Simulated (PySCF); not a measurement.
# K2: geometry, NMR shifts, spin-spin couplings and electronic excitations

What NMR shifts, spin-spin couplings and electronic excitations should K2 (`[K][K]`) show?

The runs use PySCF 2.14.0, with density-fitted response routines of our own; the level of theory stands in each step. All values are computed, except where a source is named. Atoms count from 0, in the outputs and in this text.

1 further run of the same task is left out (it didn't finish).

## 1. The starting structure

2 atoms, charge 0, multiplicity 1; geometry from: GFN2-xTB. The atoms were then displaced at random by about 0.03 Å, so the start is not that level's minimum.

Bonds of the start (Å): K0–K1 3.47.

## 2. Optimising the geometry at PBE0-D3(BJ)/def2-SVP

The job: settings as JSON, then the geometry in Å.

```
{"job": {"xc": "PBE0", "basis": "def2-SVP", "d3": "d3bj", "grid": 1, "shake": 0.03, "kind": "geom"}, "charge": 0, "multiplicity": 1}
K      1.758910    -0.081780     0.006050
K     -1.709190    -0.005930    -0.028280
```

Started as:

```sh
$ OMP_NUM_THREADS=1 python probes_run.py task.json out
```

This one command runs all jobs of the session in turn.

**Question.** This job is followed by: GIAO PBE0/pcSseg-1 NMR shielding, non-relativistic, gas phase; B3LYP/pcJ-1 K:pcSseg-1 indirect spin-spin coupling, non-relativistic, gas phase; TDDFT CAM-B3LYP/def2-SVPD, vertical, gas phase, core orbitals frozen in the response; GIAO wB97X-D/pcSseg-2 NMR shielding, non-relativistic, gas phase. What will the session give for the following? point group; rotational constants (main isotopes); shieldings of K (PBE0/pcSseg-1, a mean where the table joins atoms); lowest singlet (CAM-B3LYP/def2-SVPD); lowest triplet; vertical ionisation energy (ΔSCF); range of the shielding of K0; property runs in this session.

**Answer**, as computed:

| quantity | value |
| --- | --- |
| point group | Dinfh |
| rotational constants (main isotopes) | 1.60, 1.60 GHz |
| shieldings of K (PBE0/pcSseg-1, a mean where the table joins atoms) | K0 1277.1 ppm |
| lowest singlet (CAM-B3LYP/def2-SVPD) | 1.53 eV (809 nm), f = 0.690 |
| lowest triplet | 0.63 eV |
| vertical ionisation energy (ΔSCF) | 4.12 eV |
| range of the shielding of K0 | 1258 to 1277 ppm |
| property runs in this session | 4, of which 1 failed and 0 gave unsound results |

The start was shaken at random, so part of the energy gained undoes that. Over 4 steps the energy fell by 0.115 eV; of the close pairs, K0–K1 changed most, 3.469 to 4.027 Å. The lowest computed singlet (1.53 eV, vertical) stands against 1.45 eV for the lowest singlet in the measured list, an adiabatic value that should lie below a vertical one; the two are paired by order alone, not by symmetry. The first singlet state (HOMO→LUMO 1.01) lies at 1.53 eV and is bright; of the 10 states computed, the strongest absorption comes from states 2 to 3 together at 1.98 eV. State 2 absorbs in the visible (625 nm). The lowest triplet lies 0.90 eV below the lowest singlet (triplets in Tamm-Dancoff, singlets in full TDDFT). At CAM-B3LYP/def2-SVPD, the highest states lie near or above the ionisation energy, where they hang on the basis. ΔSCF puts the ionisation energy at 4.12 eV, 0.57 eV above −ε(HOMO). The shielding of K0 (with its like atoms) runs from 1258 (wB97X-D/pcSseg-2) to 1277 ppm (PBE0/pcSseg-1).

**Sources of the measured values.**

Huber, Herzberg, Constants of Diatomic Molecules, NIST Chemistry WebBook reports, for the gas: excitation to A 1Sigmau+ 1.4484 eV; excitation to B 1Piu 1.9065 eV; excitation to C 1Piu 2.8478 eV.

Wall times with 2 atoms in the input, where recorded: PBE0/pcSseg-1 NMR shielding, 2 s; wB97X-D/pcSseg-2 NMR shielding, 2.5 s; PBE0-D3(BJ)/def2-SVP geometry optimisation, 2.7 s; TDDFT CAM-B3LYP/def2-SVPD, 2.9 s. They ran on one thread of Arm Neoverse V1. Each time covers all that its run computed. The hosts were shared with other jobs, which can slow a run.
